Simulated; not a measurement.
# CH₇NSSi: one molecule under many settings

Aim: run CH₇NSSi under a spread of inputs, and see what each costs and gives.

The runs use an electronic-structure code, Gaussian basis; the settings change from run to run.

### 1 The geometry

The structure was relaxed beforehand with PBE0-D4 in a triple-zeta def2 set.

SMILES `CN[SiH2]S`, 11 atoms, charge 0, spin multiplicity 1.

Atoms are counted from 1 here; the program's logs count them from 0.

Bond lengths: C1–N2 1.446 Å, C1–H5 1.097 Å, C1–H6 1.094 Å, C1–H7 1.092 Å, N2–Si3 1.704 Å, N2–H8 1.008 Å, Si3–S4 2.140 Å, Si3–H9 1.486 Å, Si3–H10 1.492 Å, S4–H11 1.343 Å. Angles: N2–C1–H5 113.2°, N2–C1–H6 111.1°, N2–C1–H7 109.5°, H5–C1–H6 108.1°, H5–C1–H7 107.4°, H6–C1–H7 107.2°, C1–N2–Si3 125.4°, C1–N2–H8 114.4°, Si3–N2–H8 118.3°, N2–Si3–S4 106.6°, N2–Si3–H9 105.7°, N2–Si3–H10 117.6°, S4–Si3–H9 113.8°, S4–Si3–H10 105.4°, H9–Si3–H10 108.0°, Si3–S4–H11 94.1°.

### 2 revPBE0/6-31++G**

This run has finite nuclei, D3(BJ) dispersion.

in.yaml reads:

```yaml
crystal:
  periodic: [false, false, false]
  atoms:
    - {symbol: C, position_ang: [0.262866, 1.755344, -0.229053]}
    - {symbol: N, position_ang: [0.358977, 0.336983, -0.494225]}
    - {symbol: Si, position_ang: [-0.300790, -0.896201, 0.479866]}
    - {symbol: S, position_ang: [-0.736425, -2.537757, -0.821895]}
    - {symbol: H, position_ang: [1.149466, 2.162805, 0.271779]}
    - {symbol: H, position_ang: [0.105001, 2.319230, -1.153171]}
    - {symbol: H, position_ang: [-0.596005, 1.947221, 0.418206]}
    - {symbol: H, position_ang: [1.062327, 0.086599, -1.170884]}
    - {symbol: H, position_ang: [-1.504020, -0.302272, 1.118877]}
    - {symbol: H, position_ang: [0.561423, -1.462819, 1.558044]}
    - {symbol: H, position_ang: [-0.297519, -3.466131, 0.042955]}
basis:
  gaussian: {orbitals: "6-31++G**", nuclear_model: gaussian}
hamiltonian: {xc: {name: revPBE0}, dispersion: d3bj}
```

Command:

```sh
> dft run in.yaml --threads 4 --pin off --events-out ev --progress --plain --max-ram 10444MiB
```

Output:

```text
Functional definition: revPBE0
  name "revPBE0"
  cite "Zhang & Yang, Phys. Rev. Lett. 80, 890 (1998) doi:10.1103/PhysRevLett.80.890"
  cite "Adamo & Barone, J. Chem. Phys. 110, 6158 (1999) doi:10.1063/1.478522"
  cite "Perdew, Burke & Ernzerhof, Phys. Rev. Lett. 77, 3865 (1996) doi:10.1103/PhysRevLett.77.3865"
  parameter a = 0.25
  parameter kappa = 1.245
  parameter beta = 0.06672455060314922
  exchange = (1 - a)*pbe_x(kappa = kappa, mu = beta*pi^2/3) + a*exact_x
  correlation = pbe_c(beta = beta)
1357 factors; their error is unknown
mean field evaluation 1: about -21342.2451 eV, gradient 6.0e1 eV
mean field evaluation 2: about -21328.4424 eV, gradient 9.4e1 eV
mean field evaluation 4: about -21350.1419 eV, gradient 4.9e0 eV
mean field evaluation 8: about -21350.1957 eV, gradient 3.1e-2 eV
mean field evaluation 16: about -21350.3082 eV, gradient 2.4e-5 eV
mean field -21350.30823157 eV, -784.6093557515 hartree, gradient 2.4e-5 eV, S^2 0.000000; 0 other end points of the search recorded, 0 dependent functions left out
reference -21350.30832073 eV, -784.6093590282 hartree; 25, 25 occupied and 101, 101 virtual orbitals, 1357 factors
Total energy: -21350.82911766 eV, -784.6284979622 hartree
```

It took 0.95 s on 4 threads of Intel Xeon Platinum 8488C, shared host; peak memory 0.26 GiB.

### 3 LC-wPBE/cc-pVDZ

Options: multiplicity 3, atoms shaken by 0.08 Å, the search for lower states set to full.

in.yaml reads:

```yaml
crystal:
  periodic: [false, false, false]
  atoms:
    - {symbol: C, position_ang: [0.212425, 1.800105, -0.245776]}
    - {symbol: N, position_ang: [0.290376, 0.252614, -0.414078]}
    - {symbol: Si, position_ang: [-0.434738, -0.889580, 0.645867]}
    - {symbol: S, position_ang: [-0.547342, -2.534261, -0.888410]}
    - {symbol: H, position_ang: [1.242364, 2.292710, 0.367239]}
    - {symbol: H, position_ang: [0.156281, 2.277426, -1.183822]}
    - {symbol: H, position_ang: [-0.669684, 2.038344, 0.542600]}
    - {symbol: H, position_ang: [1.158357, 0.193989, -1.251616]}
    - {symbol: H, position_ang: [-1.571233, -0.334353, 0.894146]}
    - {symbol: H, position_ang: [0.554897, -1.478817, 1.609853]}
    - {symbol: H, position_ang: [-0.011069, -3.563115, 0.025494]}
basis:
  gaussian: {orbitals: cc-pVDZ}
magnetization: {spin_polarized: true, initial_magnetization: 2}
hamiltonian: {xc: {name: LC-wPBE}}
scf: {lower_state_search: full}
output: {forces: true}
```

Launched as before.

Output, cut to the lines that bear on the results:

```text
Functional definition: LC-wPBE
  name "LC-wPBE"
  cite "Vydrov & Scuseria, J. Chem. Phys. 125, 234109 (2006) doi:10.1063/1.2409292"
  cite "Heyd & Scuseria, J. Chem. Phys. 120, 7274 (2004) doi:10.1063/1.1668634"
  cite "Ernzerhof & Perdew, J. Chem. Phys. 109, 3313 (1998) doi:10.1063/1.476928"
  cite "Perdew, Burke & Ernzerhof, Phys. Rev. Lett. 77, 3865 (1996) doi:10.1103/PhysRevLett.77.3865"
  parent pbe
[...]
1273 factors; their error is unknown
412 factors; integrals over basis functions are off by at most 2.8e-5 eV
[...]
mean field -21340.33772041 eV, -784.2429462245 hartree, gradient 1.4e-5 eV, S^2 2.008636; 23 other end points of the search recorded, 0 dependent functions left out
[...]
reference -21340.33772041 eV, -784.2429462248 hartree; 26, 24 occupied and 73, 75 virtual orbitals, 1273 factors
Total energy: -21340.33772041 eV, -784.2429462248 hartree
[...]
Atom 1 at     0.290376     0.252614    -0.414078 Å, force     3.993689     4.416162    -3.738250 eV/Å
Atom 2 at    -0.434738    -0.889580     0.645867 Å, force     5.928805    -3.054573    -2.986999 eV/Å
Atom 3 at    -0.547342    -2.534261    -0.888410 Å, force    -2.037990     3.087418    -2.013551 eV/Å
Atom 4 at     1.242364     2.292710     0.367239 Å, force    -2.849765    -1.576913    -1.871762 eV/Å
Atom 5 at     0.156281     2.277426    -1.183822 Å, force    -0.515624     0.791724    -1.376903 eV/Å
Atom 6 at    -0.669684     2.038344     0.542600 Å, force     1.738768    -0.292527    -2.230798 eV/Å
Atom 7 at     1.158357     0.193989    -1.251616 Å, force    -3.588440    -0.805195     3.732159 eV/Å
Atom 8 at    -1.571233    -0.334353     0.894146 Å, force    -5.045861     1.996632     1.690219 eV/Å
Atom 9 at     0.554897    -1.478817     1.609853 Å, force    -0.529677     0.001355     0.444299 eV/Å
Atom 10 at    -0.011069    -3.563115     0.025494 Å, force     1.655118    -2.784121     2.691414 eV/Å
Dipole moment:    -0.050778     0.814039     0.061731 e Å
```

It took 19 s on 4 threads of Intel Xeon Platinum 8488C, shared host; peak memory 0.35 GiB.

Largest force 7.308 eV/Å, dipole 3.93 D, ⟨S²⟩ 2.009.

### 4 SPW92/x2c-TZVPPall

This run has multiplicity 3, atoms shaken by 0.08 Å.

in.yaml reads:

```yaml
crystal:
  periodic: [false, false, false]
  atoms:
    - {symbol: C, position_ang: [0.293776, 1.727043, -0.347929]}
    - {symbol: N, position_ang: [0.300980, 0.391089, -0.401434]}
    - {symbol: Si, position_ang: [-0.316778, -0.827317, 0.446153]}
    - {symbol: S, position_ang: [-0.652810, -2.598060, -0.888662]}
    - {symbol: H, position_ang: [1.202399, 2.305115, 0.327286]}
    - {symbol: H, position_ang: [0.046995, 2.224998, -1.210171]}
    - {symbol: H, position_ang: [-0.645964, 1.906900, 0.327530]}
    - {symbol: H, position_ang: [1.075126, 0.163767, -1.175907]}
    - {symbol: H, position_ang: [-1.418144, -0.294730, 1.159974]}
    - {symbol: H, position_ang: [0.619669, -1.462170, 1.602875]}
    - {symbol: H, position_ang: [-0.322446, -3.324836, -0.018977]}
basis:
  gaussian: {orbitals: x2c-TZVPPall}
magnetization: {spin_polarized: true, initial_magnetization: 2}
hamiltonian: {xc: {name: SPW92}}
output: {forces: true}
```

Launched as before.

Output, cut to the lines that bear on the results:

```text
Functional definition: SPW92
  name "SPW92"
  cite "Dirac, Proc. Camb. Phil. Soc. 26, 376 (1930) doi:10.1017/S0305004100016108"
  cite "Slater, Phys. Rev. 81, 385 (1951) doi:10.1103/PhysRev.81.385"
  cite "Perdew & Wang, Phys. Rev. B 45, 13244 (1992) doi:10.1103/PhysRevB.45.13244"
[...]
1342 factors; their error is unknown
[...]
mean field -21304.87428262 eV, -782.9396889240 hartree, gradient 6.2e-6 eV, S^2 2.001720; 8 other end points of the search recorded, 0 dependent functions left out
[...]
reference -21304.87432277 eV, -782.9396903994 hartree; 26, 24 occupied and 218, 220 virtual orbitals, 1342 factors
Total energy: -21304.87432277 eV, -782.9396903994 hartree
Relativity: scalar
Atom 0 at     0.293776     1.727043    -0.347929 Å, force    -1.391642     2.995984     6.245523 eV/Å
Atom 1 at     0.300980     0.391089    -0.401434 Å, force     4.415561    -0.879160    -3.679022 eV/Å
Atom 2 at    -0.316778    -0.827317     0.446153 Å, force    -0.372432    -3.183974     3.147866 eV/Å
Atom 3 at    -0.652810    -2.598060    -0.888662 Å, force    -1.829378     3.581771    -6.261238 eV/Å
Atom 4 at     1.202399     2.305115     0.327286 Å, force    -1.595303    -1.487691    -1.764719 eV/Å
Atom 5 at     0.046995     2.224998    -1.210171 Å, force     0.110523     1.412913    -2.911693 eV/Å
Atom 6 at    -0.645964     1.906900     0.327530 Å, force     1.290810     0.516173    -0.550079 eV/Å
Atom 7 at     1.075126     0.163767    -1.175907 Å, force    -1.053907    -0.385031     0.629201 eV/Å
Atom 8 at    -1.418144    -0.294730     1.159974 Å, force    -1.294624     0.614381     0.700998 eV/Å
Atom 9 at     0.619669    -1.462170     1.602875 Å, force    -0.092795     0.805129    -0.712727 eV/Å
Atom 10 at    -0.322446    -3.324836    -0.018977 Å, force     1.813189    -3.990494     5.155891 eV/Å
Dipole moment:     0.077913     0.209896     0.005183 e Å
```

It took 6.5 s on 4 threads of Intel Xeon Platinum 8488C, shared host; peak memory 0.52 GiB.

Largest force 7.442 eV/Å, dipole 1.08 D, ⟨S²⟩ 2.002.

### 5 wB97X-V/def2-SVP

This run has charge +1, multiplicity 2, a point charge of 0.50 e beside it, relativity set to none, high accuracy, the search for lower states set to off.

in.yaml reads:

```yaml
crystal:
  periodic: [false, false, false]
  atoms:
    - {symbol: C, position_ang: [0.262866, 1.755344, -0.229053]}
    - {symbol: N, position_ang: [0.358977, 0.336983, -0.494225]}
    - {symbol: Si, position_ang: [-0.300790, -0.896201, 0.479866]}
    - {symbol: S, position_ang: [-0.736425, -2.537757, -0.821895]}
    - {symbol: H, position_ang: [1.149466, 2.162805, 0.271779]}
    - {symbol: H, position_ang: [0.105001, 2.319230, -1.153171]}
    - {symbol: H, position_ang: [-0.596005, 1.947221, 0.418206]}
    - {symbol: H, position_ang: [1.062327, 0.086599, -1.170884]}
    - {symbol: H, position_ang: [-1.504020, -0.302272, 1.118877]}
    - {symbol: H, position_ang: [0.561423, -1.462819, 1.558044]}
    - {symbol: H, position_ang: [-0.297519, -3.466131, 0.042955]}
basis:
  gaussian: {orbitals: def2-SVP, point_charges: [{charge: 0.50, position_ang: [5.055, -0.677, 0.521]}]}
total_charge: 1
magnetization: {spin_polarized: true, initial_magnetization: 1}
hamiltonian: {xc: {name: wB97X-V}, pseudopotentials: {relativity: none}}
accuracy: high
scf: {lower_state_search: off}
output: {forces: true}
```

The command is unchanged.

Output, cut to the lines that bear on the results:

```text
Functional definition: wB97X-V
  name "wB97X-V"
  cite "Mardirossian & Head-Gordon, Phys. Chem. Chem. Phys. 16, 9904 (2014) doi:10.1039/C3CP54374A"
  cite "Becke, J. Chem. Phys. 107, 8554 (1997) doi:10.1063/1.475007"
  cite "Vydrov & Van Voorhis, J. Chem. Phys. 133, 244103 (2010) doi:10.1063/1.3521275"
[...]
      + integral(e_c_pw_opposite_spin*poly(b97_u_opposite, cos0, cos1)) + vv10(b, c)
[...]
2295 factors; integrals over basis functions are off by at most 1.0e-8 eV
415 factors; integrals over basis functions are off by at most 2.5e-9 eV
[...]
mean field -21333.31969962 eV, -783.9850387175 hartree, gradient 2.6e-8 eV, S^2 0.757865; 0 other end points of the search recorded, 0 dependent functions left out
[...]
reference -21333.31969945 eV, -783.9850387112 hartree; 25, 24 occupied and 74, 75 virtual orbitals, 2295 factors
Total energy: -21333.31969945 eV, -783.9850387112 hartree
[...]
Atom 2 at    -0.300790    -0.896201     0.479866 Å, force    -2.653609    -3.100737     1.539039 eV/Å
Atom 3 at    -0.736425    -2.537757    -0.821895 Å, force     0.024035     0.528234    -0.117154 eV/Å
Atom 4 at     1.149466     2.162805     0.271779 Å, force     0.618595    -0.127936     0.015805 eV/Å
Atom 5 at     0.105001     2.319230    -1.153171 Å, force     0.188174     0.138013    -0.456640 eV/Å
Atom 6 at    -0.596005     1.947221     0.418206 Å, force    -0.175936     0.011344     0.227771 eV/Å
Atom 7 at     1.062327     0.086599    -1.170884 Å, force     0.484210    -0.213250    -0.951307 eV/Å
Atom 8 at    -1.504020    -0.302272     1.118877 Å, force     0.161325     0.216249    -0.121832 eV/Å
Atom 9 at     0.561423    -1.462819     1.558044 Å, force     0.559644     0.447277    -0.145658 eV/Å
Atom 10 at    -0.297519    -3.466131     0.042955 Å, force     0.136311    -0.126915     0.113403 eV/Å
Dipole moment:     0.481155     0.877091     0.177475 e Å
Checks for a lower state left out: stability, starts, cluster_reference, orbital_swaps, neighbouring_geometries, increment
```

Run time: 14 s. Hardware: 4 threads of Intel Xeon Platinum 8488C, shared host; peak memory 0.58 GiB.

Largest force 4.362 eV/Å, ⟨S²⟩ 0.758.

### 6 rPW86-PBE/def2-mTZVP

Options: atoms shaken by 0.03 Å, relativity set to none, the search for lower states set to full.

in.yaml reads:

```yaml
crystal:
  periodic: [false, false, false]
  atoms:
    - {symbol: C, position_ang: [0.226921, 1.706177, -0.184749]}
    - {symbol: N, position_ang: [0.345965, 0.324700, -0.531163]}
    - {symbol: Si, position_ang: [-0.334446, -0.935713, 0.498924]}
    - {symbol: S, position_ang: [-0.731076, -2.528423, -0.862978]}
    - {symbol: H, position_ang: [1.177225, 2.153908, 0.235715]}
    - {symbol: H, position_ang: [0.067316, 2.265361, -1.143477]}
    - {symbol: H, position_ang: [-0.610062, 1.974406, 0.433708]}
    - {symbol: H, position_ang: [1.062660, 0.050871, -1.139877]}
    - {symbol: H, position_ang: [-1.520904, -0.357055, 1.116316]}
    - {symbol: H, position_ang: [0.541821, -1.434438, 1.547296]}
    - {symbol: H, position_ang: [-0.283014, -3.455188, -0.039162]}
basis:
  gaussian: {orbitals: def2-mTZVP}
hamiltonian: {xc: {name: rPW86-PBE}, pseudopotentials: {relativity: none}}
scf: {lower_state_search: full}
output: {forces: true}
```

The command is unchanged.

Output, cut to the lines that bear on the results:

```text
Functional definition: rPW86-PBE
  name "rPW86-PBE"
  cite "Murray, Lee & Langreth, J. Chem. Theory Comput. 5, 2754 (2009) doi:10.1021/ct900365q"
  cite "Perdew, Burke & Ernzerhof, Phys. Rev. Lett. 77, 3865 (1996) doi:10.1103/PhysRevLett.77.3865"
  parent pbe
[...]
1070 factors; their error is unknown
[...]
mean field -21379.50406603 eV, -785.6822828781 hartree, gradient 1.7e-5 eV, S^2 0.000000; 0 other end points of the search recorded, 0 dependent functions left out
[...]
reference -21379.50418479 eV, -785.6822872428 hartree; 25, 25 occupied and 78, 78 virtual orbitals, 1070 factors
Total energy: -21379.50418479 eV, -785.6822872428 hartree
Atom 0 at     0.226921     1.706177    -0.184749 Å, force     1.715426     1.834782    -1.795219 eV/Å
Atom 1 at     0.345965     0.324700    -0.531163 Å, force    -2.165667    -1.233633     2.205095 eV/Å
Atom 2 at    -0.334446    -0.935713     0.498924 Å, force     0.516109     0.909204    -1.090092 eV/Å
Atom 3 at    -0.731076    -2.528423    -0.862978 Å, force    -0.470786     0.297230    -0.903164 eV/Å
Atom 4 at     1.177225     2.153908     0.235715 Å, force    -0.746853    -0.306125     0.075515 eV/Å
Atom 5 at     0.067316     2.265361    -1.143477 Å, force    -0.000894     0.055891     0.531836 eV/Å
Atom 6 at    -0.610062     1.974406     0.433708 Å, force    -0.463339    -0.301667     0.580460 eV/Å
Atom 7 at     1.062660     0.050871    -1.139877 Å, force     1.333922    -0.140468    -1.159212 eV/Å
Atom 8 at    -1.520904    -0.357055     1.116316 Å, force    -0.492529     0.264227     0.261771 eV/Å
Atom 9 at     0.541821    -1.434438     1.547296 Å, force     0.404603    -0.417563     0.615136 eV/Å
Atom 10 at    -0.283014    -3.455188    -0.039162 Å, force     0.370007    -0.961877     0.677873 eV/Å
Dipole moment:     0.231788     0.134980     0.186765 e Å
```

Wall time 1.8 s (4 threads of Intel Xeon Platinum 8488C, shared host).

Largest force 3.328 eV/Å, dipole 1.57 D.

### 7 B3LYP/cc-pVTZ

This run has D4 dispersion.

in.yaml reads:

```yaml
crystal:
  periodic: [false, false, false]
  atoms:
    - {symbol: C, position_ang: [0.262866, 1.755344, -0.229053]}
    - {symbol: N, position_ang: [0.358977, 0.336983, -0.494225]}
    - {symbol: Si, position_ang: [-0.300790, -0.896201, 0.479866]}
    - {symbol: S, position_ang: [-0.736425, -2.537757, -0.821895]}
    - {symbol: H, position_ang: [1.149466, 2.162805, 0.271779]}
    - {symbol: H, position_ang: [0.105001, 2.319230, -1.153171]}
    - {symbol: H, position_ang: [-0.596005, 1.947221, 0.418206]}
    - {symbol: H, position_ang: [1.062327, 0.086599, -1.170884]}
    - {symbol: H, position_ang: [-1.504020, -0.302272, 1.118877]}
    - {symbol: H, position_ang: [0.561423, -1.462819, 1.558044]}
    - {symbol: H, position_ang: [-0.297519, -3.466131, 0.042955]}
basis:
  gaussian: {orbitals: cc-pVTZ}
hamiltonian: {xc: {name: B3LYP}, dispersion: d4}
output: {forces: true}
```

Same command.

Output, cut to the lines that bear on the results:

```text
Functional definition: B3LYP
  name "B3LYP"
  cite "Stephens, Devlin, Chabalowski & Frisch, J. Phys. Chem. 98, 11623 (1994) doi:10.1021/j100096a001"
  cite "Becke, Phys. Rev. A 38, 3098 (1988) doi:10.1103/PhysRevA.38.3098"
  cite "Lee, Yang & Parr, Phys. Rev. B 37, 785 (1988) doi:10.1103/PhysRevB.37.785"
  cite "Vosko, Wilk & Nusair, Can. J. Phys. 58, 1200 (1980) doi:10.1139/p80-159"
[...]
1327 factors; their error is unknown
[...]
mean field -21358.40997317 eV, -784.9070892636 hartree, gradient 2.4e-5 eV, S^2 0.000000; 0 other end points of the search recorded, 0 dependent functions left out
[...]
reference -21358.41024905 eV, -784.9070994022 hartree; 25, 25 occupied and 201, 201 virtual orbitals, 1327 factors
Total energy: -21358.78092629 eV, -784.9207215394 hartree
Atom 0 at     0.262866     1.755344    -0.229053 Å, force    -0.029920     0.321911     0.045540 eV/Å
Atom 1 at     0.358977     0.336983    -0.494225 Å, force     0.113440    -0.070598    -0.184326 eV/Å
Atom 2 at    -0.300790    -0.896201     0.479866 Å, force    -0.059033     0.026546     0.367417 eV/Å
Atom 3 at    -0.736425    -2.537757    -0.821895 Å, force    -0.072660    -0.195247    -0.200856 eV/Å
Atom 4 at     1.149466     2.162805     0.271779 Å, force    -0.041177     0.003680    -0.023480 eV/Å
Atom 5 at     0.105001     2.319230    -1.153171 Å, force     0.015741    -0.011531     0.047428 eV/Å
Atom 6 at    -0.596005     1.947221     0.418206 Å, force     0.052590     0.005195    -0.037031 eV/Å
Atom 7 at     1.062327     0.086599    -1.170884 Å, force     0.003885     0.005860    -0.011012 eV/Å
Atom 8 at    -1.504020    -0.302272     1.118877 Å, force     0.028716    -0.019480    -0.008383 eV/Å
Atom 9 at     0.561423    -1.462819     1.558044 Å, force    -0.020624     0.015234    -0.014100 eV/Å
Atom 10 at    -0.297519    -3.466131     0.042955 Å, force     0.009042    -0.081569     0.018802 eV/Å
Dipole moment:     0.240744     0.231185     0.072737 e Å
```

Run time: 2.5 s. Hardware: 4 threads of Intel Xeon Platinum 8488C, shared host; peak memory 0.62 GiB.

Largest force 0.373 eV/Å, dipole 1.64 D.

### 8 PBE0/cc-pVTZ-DK

in.yaml, as its differences from that of step 7:

```diff
@@ -15,4 +15,4 @@
 basis:
-  gaussian: {orbitals: cc-pVTZ}
-hamiltonian: {xc: {name: B3LYP}, dispersion: d4}
+  gaussian: {orbitals: cc-pVTZ-DK}
+hamiltonian: {xc: {name: PBE0}}
 output: {forces: true}
```

Same command.

Output, cut to the lines that bear on the results:

```text
Functional definition: PBE0
  name "PBE0"
  cite "Adamo & Barone, J. Chem. Phys. 110, 6158 (1999) doi:10.1063/1.478522"
  cite "Perdew, Burke & Ernzerhof, Phys. Rev. Lett. 77, 3865 (1996) doi:10.1103/PhysRevLett.77.3865"
  parent pbe
[...]
1343 factors; their error is unknown
[...]
mean field -21394.28540797 eV, -786.2254871754 hartree, gradient 3.1e-5 eV, S^2 0.000000; 0 other end points of the search recorded, 0 dependent functions left out
[...]
reference -21394.28543876 eV, -786.2254883067 hartree; 25, 25 occupied and 201, 201 virtual orbitals, 1343 factors
Total energy: -21394.28543876 eV, -786.2254883067 hartree
Relativity: scalar
Atom 0 at     0.262866     1.755344    -0.229053 Å, force     0.006925     0.034103     0.007628 eV/Å
Atom 1 at     0.358977     0.336983    -0.494225 Å, force     0.074202     0.101956    -0.126441 eV/Å
Atom 2 at    -0.300790    -0.896201     0.479866 Å, force    -0.013753    -0.017421     0.125204 eV/Å
Atom 3 at    -0.736425    -2.537757    -0.821895 Å, force    -0.048168    -0.076293    -0.111034 eV/Å
Atom 4 at     1.149466     2.162805     0.271779 Å, force    -0.020174     0.004017    -0.010688 eV/Å
Atom 5 at     0.105001     2.319230    -1.153171 Å, force     0.005517    -0.006579     0.018400 eV/Å
Atom 6 at    -0.596005     1.947221     0.418206 Å, force     0.016664    -0.001412    -0.012996 eV/Å
Atom 7 at     1.062327     0.086599    -1.170884 Å, force    -0.020530     0.009554     0.024331 eV/Å
Atom 8 at    -1.504020    -0.302272     1.118877 Å, force    -0.040861     0.017144     0.018596 eV/Å
Atom 9 at     0.561423    -1.462819     1.558044 Å, force     0.024765    -0.024704     0.036512 eV/Å
Atom 10 at    -0.297519    -3.466131     0.042955 Å, force     0.015412    -0.040365     0.030488 eV/Å
Dipole moment:     0.243039     0.229144     0.075387 e Å
```

It took 2.7 s on 4 threads of Intel Xeon Platinum 8488C, shared host; peak memory 0.63 GiB.

Largest force 0.179 eV/Å, dipole 1.64 D.

(Continued in part 2 of 2.)
